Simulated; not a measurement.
# SiRu: candidate structures, part 3 of 3

Which of 2 starting structures gives the lowest energy for SiRu? Each is relaxed alike.

DFT PBE, scalar-relativistic, plane waves, PAW. Earlier steps stand in the parts before.

### Step 9. A loose first relaxation (candidate B)

The input, input.yaml:

```yaml
crystal:
  lattice:
    - [3.4059353524, 0.0, 0.0]
    - [-1.7029676761, 2.9496265388, 0.0]
    - [0.0, 0.0, 5.4544880123]
  atoms:
    - { symbol: Si, position: [0.3333333333, 0.6666666667, 0.0] }
    - { symbol: Si, position: [0.6666666667, 0.3333333333, 0.5] }
    - { symbol: Ru, position: [0.3333333333, 0.6666666667, 0.3821] }
    - { symbol: Ru, position: [0.6666666667, 0.3333333333, 0.8821] }
basis:
  ecutwfc: 420
kpoints:
  mp_grid: { grid: [6, 6, 4] }
hamiltonian:
  xc: pbe
scf:
  occupations: { method: gaussian, width: 0.1 }
  lower_state_search: "off"
output:
  forces: true
  stress: true
  eigenvalues: true
relax:
  adjacent_minimum: "off"
  f_tol: 0.04
  max_steps: 70
  cell: { stress_tol: 0.4 }
```

The run is started by

```console
$ dft run input.yaml --threads 1 --pin off --max-ram 2560MiB --backend cpu --events-out ev --progress --plain --runs-dir out
```

The program printed:

```text
Warning: RAYON_NUM_THREADS=1 ignored (pool sized by the plan → 1); use --threads N
Engine: dft, aarch64-unknown-linux-gnu
Pseudopotentials: kind: paw
Pseudopotential: Si, paw, valence charge 4, recommended cutoff 420 eV (normal), Si.paw
Pseudopotential: Ru, paw, valence charge 16, recommended cutoff 420 eV (normal), Ru.paw
Functional definition: PBE
  parameter kappa = 0.804
  parameter beta = 0.06672455060314922
  exchange = pbe_x(kappa = kappa, mu = beta*pi^2/3)
  correlation = pbe_c(beta = beta)
Crystal: 4 atoms, lattice volume = 54.797 Å³
Basis set: ecut = 420 eV, 1087 PW (Γ), exchange–correlation on 48×48×80 points (8 copies of the dense FFT grid, shifted against one another)
Bands: 24, of which v1, the nominal top of the filled ones, is band 20 counted from 1 (19 counted from 0)
Symmetry: 12 space group operations
Space group: P63mc (ITA 186), of the structure as read, at distance tolerance 3.8e-5 Å
k-points: 21 of 144 (time reversal used)
Non-local potential: Si, projectors of the file, l = 0: 2, l = 1: 2, l = 2: 2
Non-local potential: Ru, projectors of the file, l = 0: 3, l = 1: 2, l = 2: 2, l = 3: 1
PAW form: soft (Blöchl's): semilocal exchange-correlation on the pseudo side does not see the compensation charge
PAW one-centre angular grid: Si, 110 points (default); XC on 64 Gauss nodes
PAW one-centre angular grid: Ru, 590 points (default); XC on 64 Gauss nodes
Initial density: superposition of atomic densities (neutral atoms: chi_scale 0, normalization atom), corrected by the library's trained network
Initial wavefunctions: pseudopotential atomic-orbital guess
Functional: x = pbe(κ = 0.804, μ = 0.2195149727645171), c = pbe(β = 0.06672455060314922)
SCF iter   1: F=—  HF=-13023.842892 eV  |F-HF|=—  |Δ(HF+E_count)|=         —  Δρ=5.50e-3  dr2=9.33e-3  ethr=1.77e-3  ⟨swp⟩=5.7  Hψ=2290  notcnv=0
preconditioner: auto → Resta (q_TF=auto, 2.589 Å⁻¹)  ε∞=13.7  [insulator: Δε(μ)=0.144 eV  Ē_g=6.907 eV  σ=0.100 eV  W_gap=0.61  n_scr=22 (ndim 8)  ℏωp=24.6 eV  f_vac=0.000  D(μ)=1.07/eV (n_scr^D=2)  ε∞_Penn≈13.7]
SCF iter   2: F=—  HF=-13023.845549 eV  |F-HF|=—  |Δ(HF+E_count)|=   2.66e-3  Δρ=2.96e-3  dr2=3.10e-3  ethr=2.33e-5  ⟨swp⟩=2.1  Hψ=904  notcnv=0
SCF iter   3: F=—  HF=-13023.842898 eV  |F-HF|=—  |Δ(HF+E_count)|=   2.65e-3  Δρ=4.83e-4  dr2=9.39e-5  ethr=7.74e-6  ⟨swp⟩=2.1  Hψ=897  notcnv=0
SCF iter   4: F=—  HF=-13023.842886 eV  |F-HF|=—  |Δ(HF+E_count)|=   1.17e-5  Δρ=1.29e-4  dr2=8.69e-6  ethr=2.35e-7  ⟨swp⟩=2.3  Hψ=808  notcnv=0
SCF iter   5: F=—  HF=-13023.842887 eV  |F-HF|=—  |Δ(HF+E_count)|=   5.94e-7  Δρ=4.26e-5  dr2=9.72e-7  ethr=2.17e-8  ⟨swp⟩=2.3  Hψ=904  notcnv=0
SCF iter   6: F=-13023.842887 eV  HF=-13023.842887 eV  |F-HF|=8.57e-9  |Δ(HF+E_count)|=   8.36e-8  Δρ=8.06e-6  dr2=3.21e-8  ethr=2.50e-10  ⟨swp⟩=3.5  Hψ=2285  notcnv=0
SCF 1 converged in 6 iterations: F = -13023.842887 eV  dr2 = 3.21e-8
relax step   1: F+E_penalty+E_count = -13023.84288678 eV  Δ(F+E_penalty+E_count) = +0.000e0 eV  max|allowed force component| = 1.739e-1 eV/Å  Δτ_max = 0.0000 Å  P = +75.426 GPa  Ω = 54.797 Å³  (6 SCF iters, dr2 threshold 1.00e-7 eV, accepted)
Crystal: 4 atoms, lattice volume = 62.634 Å³
Basis set: ecut = 420 eV, 1213 PW (Γ), exchange–correlation on 48×48×80 points (8 copies of the dense FFT grid, shifted against one another)
Initial density: handed on by an earlier stage of this run
Initial wavefunctions: those handed on with the density
iter 1 solved again at ethr=8.11e-5 eV; its pass at ethr=3.10e-3 eV (dr2=3.24e-2 eV) is discarded
SCF iter   1: F=—  HF=-13026.444995 eV  |F-HF|=—  |Δ(HF+E_count)|=         —  Δρ=7.29e-3  dr2=3.26e-2  ethr=8.11e-5  ⟨swp⟩=1.7  Hψ=2837  notcnv=0
preconditioner: auto → Resta (q_TF=auto, 2.532 Å⁻¹)  ε∞=15.3  [insulator: Δε(μ)=0.121 eV  Ē_g=6.079 eV  σ=0.100 eV  W_gap=0.57  n_scr=22 (ndim 8)  ℏωp=23.0 eV  f_vac=0.000  D(μ)=1.61/eV (n_scr^D=8)  ε∞_Penn≈15.3]
SCF iter   2: F=—  HF=-13026.438556 eV  |F-HF|=—  |Δ(HF+E_count)|=   6.44e-3  Δρ=4.43e-3  dr2=1.38e-2  ethr=8.11e-5  ⟨swp⟩=1.0  Hψ=504  notcnv=0
SCF iter   3: F=—  HF=-13026.435209 eV  |F-HF|=—  |Δ(HF+E_count)|=   3.35e-3  Δρ=7.68e-4  dr2=5.42e-4  ethr=3.46e-5  ⟨swp⟩=2.0  Hψ=687  notcnv=0
SCF iter   4: F=—  HF=-13026.435327 eV  |F-HF|=—  |Δ(HF+E_count)|=   1.18e-4  Δρ=1.73e-4  dr2=1.51e-5  ethr=1.36e-6  ⟨swp⟩=2.0  Hψ=733  notcnv=0
SCF iter   5: F=—  HF=-13026.435337 eV  |F-HF|=—  |Δ(HF+E_count)|=   9.97e-6  Δρ=5.38e-5  dr2=2.13e-6  ethr=3.77e-8  ⟨swp⟩=2.0  Hψ=875  notcnv=0
SCF iter   6: F=-13026.435338 eV  HF=-13026.435338 eV  |F-HF|=7.47e-8  |Δ(HF+E_count)|=   9.95e-7  Δρ=1.37e-5  dr2=1.28e-7  ethr=1.00e-9  ⟨swp⟩=5.9  Hψ=2094  notcnv=0
SCF 2 converged in 6 iterations: F = -13026.435338 eV  dr2 = 1.28e-7
relax step   2: F+E_penalty+E_count = -13026.43533836 eV  Δ(F+E_penalty+E_count) = -2.592e0 eV  max|allowed force component| = 2.323e-1 eV/Å  Δτ_max = 0.0038 Å  P = +33.608 GPa  Ω = 62.634 Å³  energy of the carried Pulay correction = -2.923e-3 eV  (6 SCF iters, dr2 threshold 4.00e-7 eV, accepted)
Crystal: 4 atoms, lattice volume = 69.918 Å³
Basis set: ecut = 420 eV, 1399 PW (Γ), exchange–correlation on 48×48×80 points (8 copies of the dense FFT grid, shifted against one another)
iter 1 solved again at ethr=8.61e-5 eV; its pass at ethr=3.10e-3 eV (dr2=3.44e-2 eV) is discarded
SCF iter   1: F=—  HF=-13027.464845 eV  |F-HF|=—  |Δ(HF+E_count)|=         —  Δρ=6.97e-3  dr2=3.59e-2  ethr=8.61e-5  ⟨swp⟩=1.8  Hψ=2776  notcnv=0
preconditioner: auto → Kerker (q_TF=auto, 2.486 Å⁻¹)  [metal: Δε(μ)=0.028 eV  Ē_g=5.459 eV  σ=0.100 eV  W_gap=0.16  n_scr=22 (ndim 8)  ℏωp=21.8 eV  f_vac=0.001  D(μ)=1.29/eV (n_scr^D=2)]
SCF iter   2: F=—  HF=-13027.458775 eV  |F-HF|=—  |Δ(HF+E_count)|=   6.07e-3  Δρ=4.18e-3  dr2=1.40e-2  ethr=8.61e-5  ⟨swp⟩=1.0  Hψ=504  notcnv=0
SCF iter   3: F=—  HF=-13027.455823 eV  |F-HF|=—  |Δ(HF+E_count)|=   2.95e-3  Δρ=7.79e-4  dr2=7.42e-4  ethr=3.50e-5  ⟨swp⟩=2.0  Hψ=681  notcnv=0
SCF iter   4: F=—  HF=-13027.455897 eV  |F-HF|=—  |Δ(HF+E_count)|=   7.34e-5  Δρ=2.67e-4  dr2=6.93e-5  ethr=1.86e-6  ⟨swp⟩=2.4  Hψ=727  notcnv=0
SCF iter   5: F=—  HF=-13027.455927 eV  |F-HF|=—  |Δ(HF+E_count)|=   3.05e-5  Δρ=7.44e-5  dr2=4.58e-6  ethr=1.73e-7  ⟨swp⟩=2.0  Hψ=698  notcnv=0
SCF iter   6: F=-13027.455932 eV  HF=-13027.455932 eV  |F-HF|=9.46e-8  |Δ(HF+E_count)|=   4.71e-6  Δρ=1.85e-5  dr2=2.65e-7  ethr=1.00e-9  ⟨swp⟩=4.0  Hψ=2393  notcnv=0
SCF 3 converged in 6 iterations: F = -13027.455932 eV  dr2 = 2.65e-7
relax step   3: F+E_penalty+E_count = -13027.45593186 eV  Δ(F+E_penalty+E_count) = -1.021e0 eV  max|allowed force component| = 2.055e-1 eV/Å  Δτ_max = 0.0195 Å  P = +10.043 GPa  Ω = 69.918 Å³  energy of the carried Pulay correction = -5.314e-3 eV  (6 SCF iters, dr2 threshold 4.00e-7 eV, accepted)
[... from here on, the SCF cycles and remarks between the steps are left out ...]
relax step   4: F+E_penalty+E_count = -13027.84228435 eV  Δ(F+E_penalty+E_count) = -3.864e-1 eV  max|allowed force component| = 4.431e-1 eV/Å  Δτ_max = 0.0761 Å  P = -1.577 GPa  Ω = 73.170 Å³  energy of the carried Pulay correction = -6.295e-3 eV  (7 SCF iters, dr2 threshold 4.00e-7 eV, accepted)
relax step   5: F+E_penalty+E_count = -13028.21022513 eV  Δ(F+E_penalty+E_count) = -3.679e-1 eV  max|allowed force component| = 8.477e-1 eV/Å  Δτ_max = 0.0631 Å  P = -5.631 GPa  Ω = 72.648 Å³  energy of the carried Pulay correction = -6.140e-3 eV  (6 SCF iters, dr2 threshold 4.00e-7 eV, accepted)
relax step   6: F+E_penalty+E_count = -13028.63010815 eV  Δ(F+E_penalty+E_count) = -4.199e-1 eV  max|allowed force component| = 8.662e-1 eV/Å  Δτ_max = 0.0790 Å  P = -10.019 GPa  Ω = 72.119 Å³  energy of the carried Pulay correction = -5.983e-3 eV  (6 SCF iters, dr2 threshold 4.00e-7 eV, accepted)
relax step   7: F+E_penalty+E_count = -13028.94104783 eV  Δ(F+E_penalty+E_count) = -3.109e-1 eV  max|allowed force component| = 1.297e-2 eV/Å  Δτ_max = 0.0794 Å  P = +5.032 GPa  Ω = 65.316 Å³  energy of the carried Pulay correction = -3.837e-3 eV  (6 SCF iters, dr2 threshold 4.00e-7 eV, accepted)
relax step   8: F+E_penalty+E_count = -13028.96738791 eV  Δ(F+E_penalty+E_count) = -2.634e-2 eV  max|allowed force component| = 1.667e-3 eV/Å  Δτ_max = 0.0006 Å  P = +0.399 GPa  Ω = 66.903 Å³  energy of the carried Pulay correction = -4.359e-3 eV  (6 SCF iters, dr2 threshold 4.00e-7 eV, accepted)
relax step   9: F+E_penalty+E_count = -13028.96752411 eV  Δ(F+E_penalty+E_count) = -1.362e-4 eV  max|allowed force component| = 5.912e-6 eV/Å  Δτ_max = 0.0001 Å  P = -0.002 GPa  Ω = 67.048 Å³  energy of the carried Pulay correction = -4.406e-3 eV  (6 SCF iters, dr2 threshold 4.00e-7 eV, accepted)
relax step  10: F+E_penalty+E_count = -13029.09228507 eV  Δ(F+E_penalty+E_count) = -1.248e-1 eV  max|allowed force component| = 4.999e-6 eV/Å  Δτ_max = 0.0000 Å  P = +2.839 GPa  Ω = 67.048 Å³  stress off target by 4.13e0 GPa  SCF on the basis re-selected at this cell (its energy is not comparable with the rows above)  (6 SCF iters)
relax step  11: F+E_penalty+E_count = -13029.10965419 eV  Δ(F+E_penalty+E_count) = -1.737e-2 eV  max|allowed force component| = 2.528e-3 eV/Å  Δτ_max = 0.0001 Å  P = +0.607 GPa  Ω = 68.066 Å³  energy of the carried Pulay correction = -2.774e-4 eV  (6 SCF iters, dr2 threshold 4.00e-7 eV, accepted)
relax step  12: F+E_penalty+E_count = -13029.11031671 eV  Δ(F+E_penalty+E_count) = -6.625e-4 eV  max|allowed force component| = 1.148e-5 eV/Å  Δτ_max = 0.0001 Å  P = +0.060 GPa  Ω = 68.327 Å³  energy of the carried Pulay correction = -3.589e-4 eV  (6 SCF iters, dr2 threshold 4.00e-7 eV, accepted)
Basis set: ecut = 420 eV, 1347 PW (Γ), exchange–correlation on 60×60×64 points (8 copies of the dense FFT grid, shifted against one another)
iter 1 solved again at ethr=1.92e-7 eV; its pass at ethr=3.10e-3 eV (dr2=7.69e-5 eV) is discarded
SCF iter   1: F=—  HF=-13029.110644 eV  |F-HF|=—  |Δ(HF+E_count)|=         —  Δρ=4.00e-5  dr2=1.46e-7  ethr=1.92e-7  ⟨swp⟩=3.7  Hψ=3719  notcnv=0
preconditioner: auto → Kerker (q_TF=auto, 2.495 Å⁻¹)  [metal: Δε(μ)=0.031 eV  Ē_g=5.599 eV  σ=0.100 eV  W_gap=0.17  n_scr=20 (ndim 8)  ℏωp=22.0 eV  f_vac=0.003  D(μ)=2.35/eV (n_scr^D=20)]
SCF iter   2: F=—  HF=-13029.110628 eV  |F-HF|=—  |Δ(HF+E_count)|=   1.54e-5  Δρ=2.06e-5  dr2=3.45e-8  ethr=3.65e-10  ⟨swp⟩=2.7  Hψ=968  notcnv=0
iter 3 did not close the SCF: its close was put off for the readings that it lacked (scf_convergence_deferred on its scf_iter line)
SCF iter   3: F=-13029.110629 eV  HF=-13029.110629 eV  |F-HF|=2.85e-9  |Δ(HF+E_count)|=   7.33e-7  Δρ=1.87e-6  dr2=6.45e-10  ethr=8.63e-11  ⟨swp⟩=2.0  Hψ=918  notcnv=0
iter 4 did not close the SCF: its close was put off for the readings that it lacked (scf_convergence_deferred on its scf_iter line)
SCF iter   4: F=-13029.110629 eV  HF=-13029.110629 eV  |F-HF|=2.36e-11  |Δ(HF+E_count)|=   3.03e-9  Δρ=2.86e-7  dr2=3.24e-11  ethr=1.61e-12  ⟨swp⟩=2.0  Hψ=713  notcnv=0
iter 5 did not close the SCF: its close was put off for the readings that it lacked (scf_convergence_deferred on its scf_iter line)
SCF iter   5: F=-13029.110629 eV  HF=-13029.110629 eV  |F-HF|=7.28e-12  |Δ(HF+E_count)|=  3.46e-11  Δρ=9.23e-8  dr2=5.93e-12  ethr=1.00e-12  ⟨swp⟩=1.0  Hψ=504  notcnv=0
iter 6 did not close the SCF: its close was put off for the readings that it lacked (scf_convergence_deferred on its scf_iter line)
SCF iter   6: F=-13029.110629 eV  HF=-13029.110629 eV  |F-HF|=0.00e0  |Δ(HF+E_count)|=  3.64e-12  Δρ=2.42e-8  dr2=6.15e-13  ethr=1.00e-12  ⟨swp⟩=1.0  Hψ=504  notcnv=0
SCF iter   7: F=-13029.110629 eV  HF=-13029.110629 eV  |F-HF|=3.64e-12  |Δ(HF+E_count)|=  3.64e-12  Δρ=9.38e-9  dr2=5.88e-14  ethr=1.00e-12  ⟨swp⟩=1.8  Hψ=1122  notcnv=0
SCF 13 converged in 7 iterations: F = -13029.110629 eV  dr2 = 5.88e-14
relax step  13: F+E_penalty+E_count = -13029.11062908 eV  Δ(F+E_penalty+E_count) = -3.124e-4 eV  max|allowed force component| = 1.151e-5 eV/Å  Δτ_max = 0.0000 Å  P = +0.049 GPa  Ω = 68.327 Å³  stress off target by 6.48e-2 GPa  SCF on the basis re-selected at this cell (its energy is not comparable with the rows above)  (7 SCF iters)
basis re-selected at this cell: Δ(F+E_penalty+E_count) = -3.124e-4 eV, ΔP = -0.011 GPa vs the last step (what re-selecting the basis moved, of the pressure what is left beyond the Pulay correction that the steps carried, after the strain that the cell walked since its last selection, with what the two solves' SCF thresholds leave and, on support functions, any second-order correction that the steps lacked; it is no measure of the basis error at this ecutwfc). The dense FFT grid was sized anew with the basis: this SCF ran on 30×30×32 points, the steps before it on 27×27×32, so part of this shift can come from that change (see relax.cell in the input reference). This SCF's stress stands 6.48e-2 GPa from its target on what of the cell is left free (relax.cell.stress_tol is 4.00e-1 GPa) and its largest allowed force component is 1.15e-5 eV/Å (relax.f_tol is 4.00e-2 eV/Å): within both
SCF converged after 7 iterations
Free energy (F): -13029.110629 eV
Harris-Foulkes:  -13029.110629 eV  (|F-HF|=3.64e-12)
Internal energy: -13029.098896 eV  (E = F + TS)
E sigma→0 (E₀):  -13029.104763 eV
Entropy (-TS):   -0.011733 eV (-2.933 meV/atom)
Fermi energy:    12.555312 eV
--- Per-component energies (eV) ---
  E_band       = -377.984644
  E_kinetic    = 1120.710686
  E_local      = -4186.708718  (includes V_loc(G=0)·N_el)
  E_nonlocal   = 743.297779
  E_hartree    = 1485.546402
  E_xc         = -492.956614
  E_vxc        = -573.714789  (∫ρ·V_xc dr)
  E_paw        = -7949.778139  (= ΣΔE_a)
  E_vpaw       = -452.662094  (= ΣTr[D̂ρ^β])
  E_aug_tail   = -0.000304  (compensation charges beyond the density's cutoff)
  E_ewald      = -3749.209988
  E_smearing   = -0.011733  (= −TS)
  E_closure    = 0.000000  (closes the sum)
  Σ components = -13029.110629   (vs F -13029.110629, Δ=0.00e0)
--- Forces (eV/Å), atoms counted from 1 ---
  atom   1  Si    -0.00000000    -0.00000000    -0.00001137
  atom   2  Si    -0.00000000     0.00000000    -0.00001137
  atom   3  Ru     0.00000000     0.00000000     0.00001165
  atom   4  Ru    -0.00000000     0.00000000     0.00001165
  max |Σ_I F_I| component: 5.60e-7 eV/Å
--- Stress (GPa, compression-positive) ---
        0.064774       0.000000      -0.000000
        0.000000       0.064774      -0.000000
       -0.000000      -0.000000       0.018411
  P = ⅓ Tr σ = 0.0493 GPa (0.493 kbar)
--- Band table (eV; the first three rows and the last of 21) ---
  k-point 0: bands = ["-59.5305", "-59.5205", "-29.8545", "-29.7643", "-29.5423", "-29.5423", "-29.5054", "-29.5054", "2.1228", "4.7045", "8.9723", "8.9723", "9.1321", "9.1321", "9.5087", "9.9389", "9.9389", "10.4313", "11.9653", "11.9653", "14.7785", "16.1698", "16.4790", "16.4790"]
  k-point 1: bands = ["-59.5290", "-59.5219", "-29.8427", "-29.7789", "-29.5369", "-29.5369", "-29.5108", "-29.5108", "2.5798", "4.6320", "8.4906", "8.7215", "8.7215", "8.7582", "8.7582", "9.6976", "10.7221", "10.7221", "12.0961", "12.0961", "16.1553", "16.7289", "16.7289", "17.0482"]
  k-point 2: bands = ["-59.5253", "-59.5253", "-29.8122", "-29.8122", "-29.5239", "-29.5239", "-29.5239", "-29.5239", "3.7385", "3.7385", "8.4574", "8.4574", "8.5397", "8.5397", "8.5397", "8.5397", "11.7425", "11.7425", "11.7425", "11.7425", "16.8080", "16.8080", "17.7516", "17.7516"]
  k-point 20: bands = ["-59.5250", "-59.5250", "-29.8168", "-29.8168", "-29.5293", "-29.5293", "-29.5261", "-29.5261", "5.1646", "5.1646", "7.3180", "7.3180", "8.9571", "8.9571", "9.4293", "9.4293", "10.5304", "10.5304", "12.5656", "12.5656", "13.2690", "13.2690", "13.6603", "13.6603"]
--- Relaxed structure (11 steps of the walk, 11 accepted, 2 SCFs on fresh bases) ---
  F+E_penalty+E_count = -13029.11062908 eV   max|allowed force component| = 1.151e-5 eV/Å   (the final SCF, on the basis selected at the relaxed cell)
  cell:  # Å, volume = 68.3274 Å³
    - [4.067226362432401, -6.8944599673147e-11, 1.2197797408933262e-45]
    - [-2.0336131811564924, 3.5223213528427055, -6.231756394437061e-35]
    - [-3.080052760660168e-86, -1.1523845511092231e-34, 4.769443449835742]
  atoms:
    - { symbol: Si, position: [0.33333333333333326, 0.6666666666666667, -0.05894988382011059] }
    - { symbol: Si, position: [0.6666666666666665, 0.33333333333333337, 0.4410501161798895] }
    - { symbol: Ru, position: [0.33333333333333326, 0.6666666666666667, 0.4410498838201107] }
    - { symbol: Ru, position: [0.6666666666666665, 0.33333333333333337, 0.9410498838201107] }
```

It took 43 s on 1 thread of Arm Neoverse V1, shared host; peak memory 0.35 GiB.

Step by step:

| step | E - E(step 1) (eV/cell) | largest force component (eV/Å) | pressure (GPa) | volume (Å³) |
| --- | --- | --- | --- | --- |
| 1 | 0.0000 | 0.1739 | 75.43 | 54.80 |
| 2 | -2.5925 | 0.2323 | 33.61 | 62.63 |
| 3 | -3.6130 | 0.2055 | 10.04 | 69.92 |
| 4 | -3.9994 | 0.4431 | -1.58 | 73.17 |
| 5 | -4.3673 | 0.8477 | -5.63 | 72.65 |
| 6 | -4.7872 | 0.8662 | -10.02 | 72.12 |
| 7 | -5.0982 | 0.0130 | 5.03 | 65.32 |
| 8 | -5.1245 | 0.0017 | 0.40 | 66.90 |
| 9 | -5.1246 | 0.0000 | 0.00 | 67.05 |
| 10 | -5.2494 | 0.0000 | 2.84 | 67.05 |
| 11 | -5.2668 | 0.0025 | 0.61 | 68.07 |
| 12 | -5.2674 | 0.0000 | 0.06 | 68.33 |
| 13 | -5.2677 | 0.0000 | 0.05 | 68.33 |

Step 1 is the start. Steps 10, 13 each repeat the geometry before them on a plane-wave basis chosen anew, so the energy can jump there without any move.

|  | before | after | change |
| --- | --- | --- | --- |
| a (Å) | 3.406 | 4.067 | +19.4 % |
| b (Å) | 3.406 | 4.067 | +19.4 % |
| c (Å) | 5.454 | 4.769 | -12.6 % |
| volume (Å³/atom) | 13.70 | 17.08 | +24.7 % |
| shortest distance (Å) | 2.069 | 2.348 | +13.5 % |
| space group (0.01 Å) | P6_3mc | P6_3/mmc | changed |

### Step 10. The relaxation (candidate B)

The input, input.yaml:

```yaml
crystal:
  lattice:
    - [4.0672263624, 0.0, 0.0]
    - [-2.0336131812, 3.5223213528, 0.0]
    - [0.0, 0.0, 4.7694434498]
  atoms:
    - { symbol: Si, position: [0.3333333333, 0.6666666667, 0.75] }
    - { symbol: Si, position: [0.6666666667, 0.3333333333, 0.25] }
    - { symbol: Ru, position: [0.3333333333, 0.6666666667, 0.25] }
    - { symbol: Ru, position: [0.6666666667, 0.3333333333, 0.75] }
basis:
  ecutwfc: 420
kpoints:
  mp_grid: { grid: [12, 12, 10] }
hamiltonian:
  xc: pbe
scf:
  occupations: { method: gaussian, width: 0.1 }
output:
  forces: true
  stress: true
  eigenvalues: true
relax:
  adjacent_minimum: "off"
  f_tol: 0.01
  max_steps: 80
  cell: { stress_tol: 0.05 }
```

The run is started by

```console
$ dft run input.yaml --threads 1 --pin off --max-ram 2560MiB --backend cpu --events-out ev --progress --plain --runs-dir out
```

The program printed, cut to the lines that bear on the results:

```text
Warning: RAYON_NUM_THREADS=1 ignored (pool sized by the plan → 1); use --threads N
[...]
[... 4 set-up lines as earlier in the session ...]
[...]
Crystal: 4 atoms, lattice volume = 68.327 Å³
[...]
  cell:  # Å, volume = 68.3383 Å³
    - [4.065643685307492, 2.0437881590076433e-33, 5.748154197208997e-34]
    - [-2.032821842653746, 3.5209507142120744, 7.082018020701777e-34]
    - [6.740587796560273e-34, 1.3481175593120547e-33, 4.773914784154802]
  atoms:
    - { symbol: Si, position: [0.3333333333333333, 0.6666666666666666, 0.75] }
    - { symbol: Si, position: [0.6666666666666666, 0.3333333333333333, 0.25] }
    - { symbol: Ru, position: [0.3333333333333333, 0.6666666666666666, 0.25] }
    - { symbol: Ru, position: [0.6666666666666666, 0.3333333333333333, 0.75] }
```

It took 41 s on 1 thread of Arm Neoverse V1, shared host; peak memory 0.43 GiB.

Relaxation path:

| step | energy from step 1 (eV/cell) | largest force component (eV/Å) | pressure (GPa) | volume (Å³) |
| --- | --- | --- | --- | --- |
| 1 | 0.0000 | 0.0000 | 0.06 | 68.33 |
| 2 | -0.0001 | 0.0000 | 0.00 | 68.34 |
| 3 | -0.0001 | 0.0000 | 0.01 | 68.34 |
| 4 | -0.0001 | 0.0000 | 0.01 | 68.34 |

Step 1 is the start. Step 4 repeats the geometry before it on a plane-wave basis chosen anew for that cell, so its energy need not be comparable with the rows above.

|  | before | after | change |
| --- | --- | --- | --- |
| a (Å) | 4.067 | 4.066 | 0.0 % |
| b (Å) | 4.067 | 4.066 | 0.0 % |
| c (Å) | 4.769 | 4.774 | +0.1 % |
| volume (Å³/atom) | 17.08 | 17.08 | 0.0 % |
| shortest distance (Å) | 2.348 | 2.347 | 0.0 % |
| space group (0.01 Å) | P6_3/mmc | P6_3/mmc | same |

Forces and stress were held to the start's 24 operations: a distortion of lower symmetry was not tested.

### Step 11. Results

What follows sums up all 3 parts. Changes of volume or cell count from the first structure of part 1.

Formation energies count from the elements, computed with the same settings in runs not shown here.

Rows marked E are candidates relaxed earlier by the same steps.

| candidate | start | space group at the end | atoms | volume (Å³/atom) | energy above the lowest (meV/atom) | gap on the mesh (eV) | formation energy (eV/atom) |
| --- | --- | --- | --- | --- | --- | --- | --- |
| E1 | structure listed in a database for this formula (P2_13, No. 198) | P2_13 | 8 | 13.28 | 0.0 | 0.23 | -0.633 |
| E2 | structure listed in a database for this formula (Pm-3m, No. 221) | Pm-3m | 2 | 12.66 | 5.9 | 0.00 | -0.627 |
| A | nickel arsenide type (P6_3/mmc, No. 194) | P6_3/mmc | 4 | 14.26 | 276.5 | 0.00 | -0.356 |
| B | wurtzite type (P6_3mc, No. 186) | P6_3/mmc | 4 | 17.08 | 605.2 | 0.00 | -0.028 |

**Reading.** E1 (P2_13) is lowest, 6 meV/atom under E2. Other structures, not tried here, may lie lower. Candidate B ended in another space group than at the start: P6_3mc to P6_3/mmc. With -0.63 eV/atom the lowest lies under the elements, which doesn't yet make it stable against other compounds of them.
